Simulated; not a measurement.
# Sb: energies, forces and stress near the listed structure, part 2 of 2

A set of self-consistent runs on Sb under moves of single atoms, swapped elements, distortions that keep the symmetry, to map its energy surface near the listed cell.

DFT PBEsol, scalar-relativistic, plane waves, PAW. Earlier steps stand in the parts before.

## Step 3: A change within the space group

What differs from the listed cell: strain xx, yy, zz, yz, xz, xy = +2.2, +2.2, +0.7, +0.0, +0.0, +0.0 %; atoms moved by 0.03 Å root mean square, at most 0.03 Å.

input.yaml

```yaml
crystal:
  lattice:
    - [-4.1178245762, 4.1178245762, 2.0392397585]
    - [4.1178245762, -4.1178245762, 2.0392397585]
    - [4.1178245762, 4.1178245762, -2.0392397585]
  atoms:
    - { symbol: Sb, position: [0.3461050359, 0.1538949641, 0.5] }
    - { symbol: Sb, position: [0.8461050359, 0.3461050359, 0.1922100717] }
    - { symbol: Sb, position: [0.6538949641, 0.8461050359, 0.5] }
    - { symbol: Sb, position: [0.1538949641, 0.6538949641, 0.8077899283] }
basis:
  ecutwfc: 420
kpoints:
  mp_grid: { grid: [12, 12, 12] }
hamiltonian:
  xc: pbesol
scf:
  occupations: { method: gaussian, width: 0.1 }
output:
  forces: true
  stress: true
  eigenvalues: true
  populations: true
```

Command:

```sh
$ dft run input.yaml --threads 1 --pin off --max-ram 1331MiB --backend cpu --events-out ev --progress --plain --runs-dir out
```

The log of the run:

```text
Warning: RAYON_NUM_THREADS=1 ignored (pool sized by the plan → 1); use --threads N
Engine: dft, x86_64-unknown-linux-gnu
Pseudopotentials: kind: paw
Pseudopotential: Sb, paw, valence charge 15, recommended cutoff 420 eV (normal), Sb.paw
Functional definition: PBEsol
  exchange = pbesol_x
  correlation = pbesol_c
Crystal: 4 atoms, lattice volume = 138.313 Å³
Basis set: ecut = 420 eV, 2731 PW (Γ), exchange–correlation on 90×90×90 points (8 copies of the dense FFT grid, shifted against one another)
Bands: 36, of which v1, the nominal top of the filled ones, is band 30 counted from 1 (29 counted from 0)
Symmetry: 16 space group operations
Space group: I4/mcm (ITA 140), of the structure as read, at distance tolerance 5.2e-5 Å
k-points: 163 of 1728
Non-local potential: Sb, projectors of the file, l = 0: 2, l = 1: 2, l = 2: 2, l = 3: 2
PAW form: soft (Blöchl's): semilocal exchange-correlation on the pseudo side does not see the compensation charge
PAW frozen core: Sb, regenerated for the run's functional, and the local potential with it (the file was generated under x = pbe(κ = 0.804, μ = 0.2195149727645171), c = pbe(β = 0.06672455060314922))
PAW one-centre angular grid: Sb, 590 points (default); XC on 64 Gauss nodes
Initial density: superposition of atomic densities (neutral atoms: chi_scale 0, normalization atom), corrected by the library's trained network
Initial wavefunctions: pseudopotential atomic-orbital guess
Functional: x = pbesol(κ = 0.804, μ = 0.12345679012345678), c = pbesol(β = 0.046)
SCF iter   1: F=—  HF=-25631.190292 eV  |F-HF|=—  |Δ(HF+E_count)|=         —  Δρ=2.35e-3  dr2=4.12e-3  ethr=1.77e-3  ⟨swp⟩=7.0  Hψ=24289  notcnv=0
preconditioner: auto → LDOS  [metal: Δε(μ)=0.002 eV  Ē_g=7.364 eV  σ=0.100 eV  W_gap=0.01  n_scr=36 (ndim 8)  ℏωp=14.1 eV  f_vac=0.116  D(μ)=3.24/eV (n_scr^D=16)  β→1.0]
SCF iter   2: F=—  HF=-25631.187739 eV  |F-HF|=—  |Δ(HF+E_count)|=   2.55e-3  Δρ=4.17e-4  dr2=1.98e-4  ethr=6.87e-6  ⟨swp⟩=2.2  Hψ=11896  notcnv=0  defer=2
SCF iter   3: F=—  HF=-25631.187780 eV  |F-HF|=—  |Δ(HF+E_count)|=   4.14e-5  Δρ=2.33e-4  dr2=7.34e-5  ethr=3.30e-7  ⟨swp⟩=2.0  Hψ=10620  notcnv=0  defer=2
SCF iter   4: F=—  HF=-25631.187700 eV  |F-HF|=—  |Δ(HF+E_count)|=   8.03e-5  Δρ=7.63e-5  dr2=6.60e-6  ethr=1.22e-7  ⟨swp⟩=2.0  Hψ=10592  notcnv=0  defer=2
SCF iter   5: F=—  HF=-25631.187697 eV  |F-HF|=—  |Δ(HF+E_count)|=   3.18e-6  Δρ=1.11e-5  dr2=1.36e-7  ethr=1.10e-8  ⟨swp⟩=2.0  Hψ=10603  notcnv=0  defer=2
SCF iter   6: F=-25631.187697 eV  HF=-25631.187697 eV  |F-HF|=4.11e-9  |Δ(HF+E_count)|=   4.40e-8  Δρ=2.86e-6  dr2=1.20e-8  ethr=1.67e-10  ⟨swp⟩=8.0  Hψ=23403  notcnv=0
SCF 1 converged in 6 iterations: F = -25631.187697 eV  dr2 = 1.20e-8
SCF converged after 6 iterations
Free energy (F): -25631.187697 eV
Harris-Foulkes:  -25631.187697 eV  (|F-HF|=4.11e-9)
Internal energy: -25631.171469 eV  (E = F + TS)
E sigma→0 (E₀):  -25631.179583 eV
Entropy (-TS):   -0.016228 eV (-4.057 meV/atom)
Fermi energy:    7.861589 eV
--- Per-component energies (eV) ---
  E_band       = -788.035967
  E_kinetic    = 825.856385
  E_local      = -7383.122964  (includes V_loc(G=0)·N_el)
  E_nonlocal   = 1454.469718
  E_hartree    = 3335.577516
  E_xc         = -548.090934
  E_vxc        = -383.927216  (∫ρ·V_xc dr)
  E_paw        = -17996.447552  (= ΣΔE_a)
  E_vpaw       = -1972.471165  (= ΣTr[D̂ρ^β])
  E_aug_tail   = -0.000007  (compensation charges beyond the density's cutoff)
  E_ewald      = -5320.741058
  E_core_change = 1.327428  (= ΣΔE_core)
  E_smearing   = -0.016228  (= −TS)
  E_closure    = 0.000000  (closes the sum)
  Σ components = -25631.187697   (vs F -25631.187697, Δ=0.00e0)
--- Forces (eV/Å), atoms counted from 1 ---
  atom   1  Sb    -0.16992008     0.16992008    -0.00000000
  atom   2  Sb     0.16992008     0.16992008     0.00000000
  atom   3  Sb     0.16992008    -0.16992008    -0.00000000
  atom   4  Sb    -0.16992008    -0.16992008     0.00000000
  max |Σ_I F_I| component: 5.55e-17 eV/Å
--- Stress (GPa, compression-positive) ---
       -2.700668       0.000000       0.000000
        0.000000      -2.700668       0.000000
       -0.000000      -0.000000      -3.070627
  P = ⅓ Tr σ = -2.8240 GPa (-28.240 kbar)
--- Band table (eV; the first three rows and the last of 163) ---
  k-point 0: bands = ["-21.2029", "-21.2029", "-21.1601", "-21.1562", "-21.1558", "-21.1558", "-21.1378", "-21.1174", "-21.1174", "-21.1145", "-21.1010", "-21.0880", "-21.0864", "-21.0864", "-21.0788", "-21.0780", "-21.0780", "-21.0768", "-21.0681", "-21.0039", "-4.2514", "-1.3655", "0.0699", "0.0699", "3.3768", "6.4415", "6.6520", "6.6520", "6.9797", "6.9797", "7.2693", "7.7278", "10.3967", "10.3967", "11.1066", "11.2638"]
  k-point 1: bands = ["-21.2034", "-21.2031", "-21.1595", "-21.1594", "-21.1555", "-21.1522", "-21.1383", "-21.1205", "-21.1185", "-21.1113", "-21.0996", "-21.0943", "-21.0893", "-21.0803", "-21.0788", "-21.0781", "-21.0763", "-21.0747", "-21.0686", "-21.0047", "-4.2274", "-1.4643", "0.0765", "0.1093", "3.4780", "6.1061", "6.5934", "6.7461", "6.9777", "6.9939", "7.5604", "7.7543", "10.3416", "10.3995", "11.2829", "11.3230"]
  k-point 2: bands = ["-21.2048", "-21.2035", "-21.1623", "-21.1577", "-21.1546", "-21.1481", "-21.1398", "-21.1243", "-21.1204", "-21.1068", "-21.0998", "-21.0969", "-21.0945", "-21.0826", "-21.0781", "-21.0728", "-21.0724", "-21.0700", "-21.0696", "-21.0070", "-4.1569", "-1.7115", "0.0948", "0.1932", "3.7619", "5.7209", "6.4470", "6.4677", "6.9722", "7.3906", "7.8056", "8.0105", "10.3008", "10.4302", "11.4766", "11.6455"]
  k-point 162: bands = ["-21.2400", "-21.1706", "-21.1598", "-21.1484", "-21.1441", "-21.1398", "-21.1398", "-21.1342", "-21.1309", "-21.1309", "-21.1033", "-21.1033", "-21.1023", "-21.0901", "-21.0735", "-21.0707", "-21.0707", "-21.0538", "-21.0297", "-21.0297", "-2.6423", "-2.6375", "-2.6375", "2.4833", "3.7959", "5.3173", "6.5253", "6.5253", "8.0367", "8.4624", "9.3646", "9.7850", "9.7850", "9.9499", "9.9499", "11.0307"]
--- Löwdin populations: 4 sites ---
  site symbol       q [e]
     0     Sb     14.9573
     1     Sb     14.9573
     2     Sb     14.9573
     3     Sb     14.9573
  spilling = 0.002845 (of n_electrons = 60.000000)
```

Run time: 93 s. Hardware: 1 thread of an x86-64 CPU, shared host; peak memory 0.78 GiB.

By site:

```
atom  Löwdin electrons
 Sb1             14.96
 Sb2             14.96
 Sb3             14.96
 Sb4             14.96
```

The Löwdin counts miss 0.17 of the 60 electrons, which the atomic orbitals do not span, so they are no charges.

## Step 4: One element swapped, cell strained: Sb → Bi, first probe

Against the listed cell: Bi takes all sites of Sb, and lengths are scaled by 1.039 as a first guess of the size; strain xx, yy, zz, yz, xz, xy = -0.3, -0.3, +5.7, +0.0, +0.0, +0.0 %; atoms moved by 0.06 Å root mean square, at most 0.06 Å.

input.yaml

```yaml
crystal:
  lattice:
    - [-4.1753521954, 4.1753521954, 2.2247859689]
    - [4.1753521954, -4.1753521954, 2.2247859689]
    - [4.1753521954, 4.1753521954, -2.2247859689]
  atoms:
    - { symbol: Bi, position: [0.3434731317, 0.1565268683, 0.5] }
    - { symbol: Bi, position: [0.8434731317, 0.3434731317, 0.1869462634] }
    - { symbol: Bi, position: [0.6565268683, 0.8434731317, 0.5] }
    - { symbol: Bi, position: [0.1565268683, 0.6565268683, 0.8130537366] }
basis:
  ecutwfc: 420
kpoints:
  mp_grid: { grid: [6, 6, 6] }
hamiltonian:
  xc: pbesol
scf:
  occupations: { method: gaussian, width: 0.1 }
output:
  forces: true
  stress: true
  eigenvalues: true
```

Command:

```sh
$ dft run input.yaml --threads 1 --pin off --max-ram 1331MiB --backend cpu --events-out ev --progress --plain --runs-dir out
```

The log of the run:

```text
Warning: RAYON_NUM_THREADS=1 ignored (pool sized by the plan → 1); use --threads N
[... 2 set-up lines as earlier in the session ...]
Pseudopotential: Bi, paw, valence charge 15, recommended cutoff 420 eV (normal), Bi.paw
[... 3 set-up lines as earlier in the session ...]
Crystal: 4 atoms, lattice volume = 155.144 Å³
Basis set: ecut = 420 eV, 3035 PW (Γ), exchange–correlation on 90×90×90 points (8 copies of the dense FFT grid, shifted against one another)
Bands: 36, of which v1, the nominal top of the filled ones, is band 30 counted from 1 (29 counted from 0)
[... 1 set-up line as earlier in the session ...]
Space group: I4/mcm (ITA 140), of the structure as read, at distance tolerance 5.4e-5 Å
k-points: 30 of 216
Non-local potential: Bi, projectors of the file, l = 0: 2, l = 1: 2, l = 2: 2, l = 3: 2
[... 1 set-up line as earlier in the session ...]
PAW frozen core: Bi, regenerated for the run's functional, and the local potential with it (the file was generated under x = pbe(κ = 0.804, μ = 0.2195149727645171), c = pbe(β = 0.06672455060314922))
PAW one-centre angular grid: Bi, 590 points (default); XC on 64 Gauss nodes
[... 3 set-up lines as earlier in the session ...]
SCF iter   1: F=—  HF=-48966.990231 eV  |F-HF|=—  |Δ(HF+E_count)|=         —  Δρ=2.02e-3  dr2=6.80e-3  ethr=1.77e-3  ⟨swp⟩=6.6  Hψ=4597  notcnv=0
preconditioner: auto → LDOS  [metal: Δε(μ)=0.012 eV  Ē_g=19.218 eV  σ=0.100 eV  W_gap=0.07  n_scr=36 (ndim 8)  ℏωp=23.1 eV  f_vac=0.104  D(μ)=2.86/eV (n_scr^D=16)  β→1.0]
SCF iter   2: F=—  HF=-48966.990882 eV  |F-HF|=—  |Δ(HF+E_count)|=   6.51e-4  Δρ=9.30e-4  dr2=1.23e-3  ethr=1.13e-5  ⟨swp⟩=2.0  Hψ=2226  notcnv=0
SCF iter   3: F=—  HF=-48966.990548 eV  |F-HF|=—  |Δ(HF+E_count)|=   3.33e-4  Δρ=3.13e-4  dr2=1.84e-4  ethr=2.05e-6  ⟨swp⟩=2.0  Hψ=1957  notcnv=0
SCF iter   4: F=—  HF=-48966.990504 eV  |F-HF|=—  |Δ(HF+E_count)|=   4.48e-5  Δρ=8.65e-5  dr2=1.25e-5  ethr=3.06e-7  ⟨swp⟩=2.0  Hψ=1955  notcnv=0
SCF iter   5: F=—  HF=-48966.990458 eV  |F-HF|=—  |Δ(HF+E_count)|=   4.60e-5  Δρ=1.53e-5  dr2=4.84e-7  ethr=2.08e-8  ⟨swp⟩=2.0  Hψ=1957  notcnv=0
SCF iter   6: F=-48966.990458 eV  HF=-48966.990458 eV  |F-HF|=1.62e-8  |Δ(HF+E_count)|=   3.87e-8  Δρ=3.72e-6  dr2=1.72e-8  ethr=1.67e-10  ⟨swp⟩=8.8  Hψ=5169  notcnv=0
SCF 1 converged in 6 iterations: F = -48966.990458 eV  dr2 = 1.72e-8
SCF converged after 6 iterations
Free energy (F): -48966.990458 eV
Harris-Foulkes:  -48966.990458 eV  (|F-HF|=1.62e-8)
Internal energy: -48966.976368 eV  (E = F + TS)
E sigma→0 (E₀):  -48966.983413 eV
Entropy (-TS):   -0.014090 eV (-3.522 meV/atom)
Fermi energy:    8.225536 eV
--- Per-component energies (eV) ---
  E_band       = -519.998467
  E_kinetic    = 1208.208873
  E_local      = -6957.422942  (includes V_loc(G=0)·N_el)
  E_nonlocal   = 2246.628436
  E_hartree    = 2352.910155
  E_xc         = -599.166223
  E_vxc        = -574.040709  (∫ρ·V_xc dr)
  E_paw        = -42038.092005  (= ΣΔE_a)
  E_vpaw       = -1149.185431  (= ΣTr[D̂ρ^β])
  E_aug_tail   = -0.001861  (compensation charges beyond the density's cutoff)
  E_ewald      = -5180.399809
  E_core_change = 0.359009  (= ΣΔE_core)
  E_smearing   = -0.014090  (= −TS)
  E_closure    = 0.000000  (closes the sum)
  Σ components = -48966.990458   (vs F -48966.990458, Δ=0.00e0)
--- Forces (eV/Å), atoms counted from 1 ---
  atom   1  Bi    -0.29692170     0.29692170     0.00000000
  atom   2  Bi     0.29692170     0.29692170     0.00000000
  atom   3  Bi     0.29692170    -0.29692170     0.00000000
  atom   4  Bi    -0.29692170    -0.29692170     0.00000000
  max |Σ_I F_I| component: 0.00e0 eV/Å
--- Stress (GPa, compression-positive) ---
       -1.550078       0.000000       0.000000
        0.000000      -1.550078       0.000000
        0.000000       0.000000      -2.189686
  P = ⅓ Tr σ = -1.7633 GPa (-17.633 kbar)
--- Band table (eV; the first three rows and the last of 30) ---
  k-point 0: bands = ["-14.5720", "-14.5720", "-14.4915", "-14.4788", "-14.4788", "-14.4780", "-14.4522", "-14.4032", "-14.4032", "-14.3912", "-14.3592", "-14.3468", "-14.3468", "-14.3445", "-14.3426", "-14.3285", "-14.3285", "-14.3212", "-14.3167", "-14.1866", "-4.6616", "-2.3791", "-1.0064", "-1.0064", "4.5046", "6.6808", "6.6808", "7.1456", "7.1456", "7.4645", "7.5146", "7.7611", "10.8260", "10.8260", "11.0575", "11.4509"]
  k-point 1: bands = ["-14.5765", "-14.5732", "-14.4931", "-14.4863", "-14.4760", "-14.4609", "-14.4554", "-14.4119", "-14.4106", "-14.3815", "-14.3693", "-14.3673", "-14.3524", "-14.3347", "-14.3289", "-14.3260", "-14.3203", "-14.3135", "-14.3117", "-14.1921", "-4.5736", "-2.6068", "-0.9957", "-0.9456", "4.7597", "6.3826", "6.5794", "6.7197", "7.1376", "7.6183", "7.7299", "8.4175", "10.4732", "10.7809", "11.4788", "12.1728"]
  k-point 2: bands = ["-14.5852", "-14.5754", "-14.5022", "-14.4742", "-14.4694", "-14.4636", "-14.4465", "-14.4229", "-14.4155", "-14.3920", "-14.3789", "-14.3673", "-14.3600", "-14.3322", "-14.3270", "-14.3245", "-14.3132", "-14.3076", "-14.2746", "-14.2084", "-4.3358", "-3.0767", "-0.9739", "-0.8608", "5.2719", "6.0014", "6.3293", "6.4498", "7.1217", "7.9146", "7.9586", "9.4776", "10.2413", "11.0220", "12.0902", "12.1085"]
  k-point 29: bands = ["-14.6425", "-14.5063", "-14.5029", "-14.4725", "-14.4535", "-14.4535", "-14.4427", "-14.4364", "-14.4364", "-14.4291", "-14.3845", "-14.3747", "-14.3747", "-14.3465", "-14.3264", "-14.3009", "-14.3009", "-14.2851", "-14.2339", "-14.2339", "-3.3456", "-3.3456", "-2.9955", "0.2177", "4.6323", "5.4903", "7.6509", "7.6509", "7.6633", "8.6560", "9.4850", "9.4850", "10.0382", "10.3630", "10.3630", "11.3423"]
```

Run time: 17 s. Hardware: 1 thread of an x86-64 CPU, shared host; peak memory 0.49 GiB.

## Step 5: All points side by side

The summary covers parts 1 to 2.

| step | case | energy (meV/atom) | pressure (GPa) | largest force (eV/Å) | gap on the mesh (eV) |
| --- | --- | --- | --- | --- | --- |
| 2 | one atom moved | +0.0 | 0.8 | 0.82 | 0.00 |
| 3 | a change within the space group | -10.7* | -2.8 | 0.24 | 0.00 |

Energies are counted from step 2, with the smearing taken to zero; a star marks another k mesh, which can shift energies by itself, so starred rows don't rank against the others. A gap of 0.00 means none on the mesh at this level.

What this shows: Among the distorted cells of the listed formula and level the largest force, 0.82 eV/Å, acts on Sb3 in step 2. The distorted cells of the listed formula and level show no gap on the mesh. Spin-orbit coupling is left out for Sb.
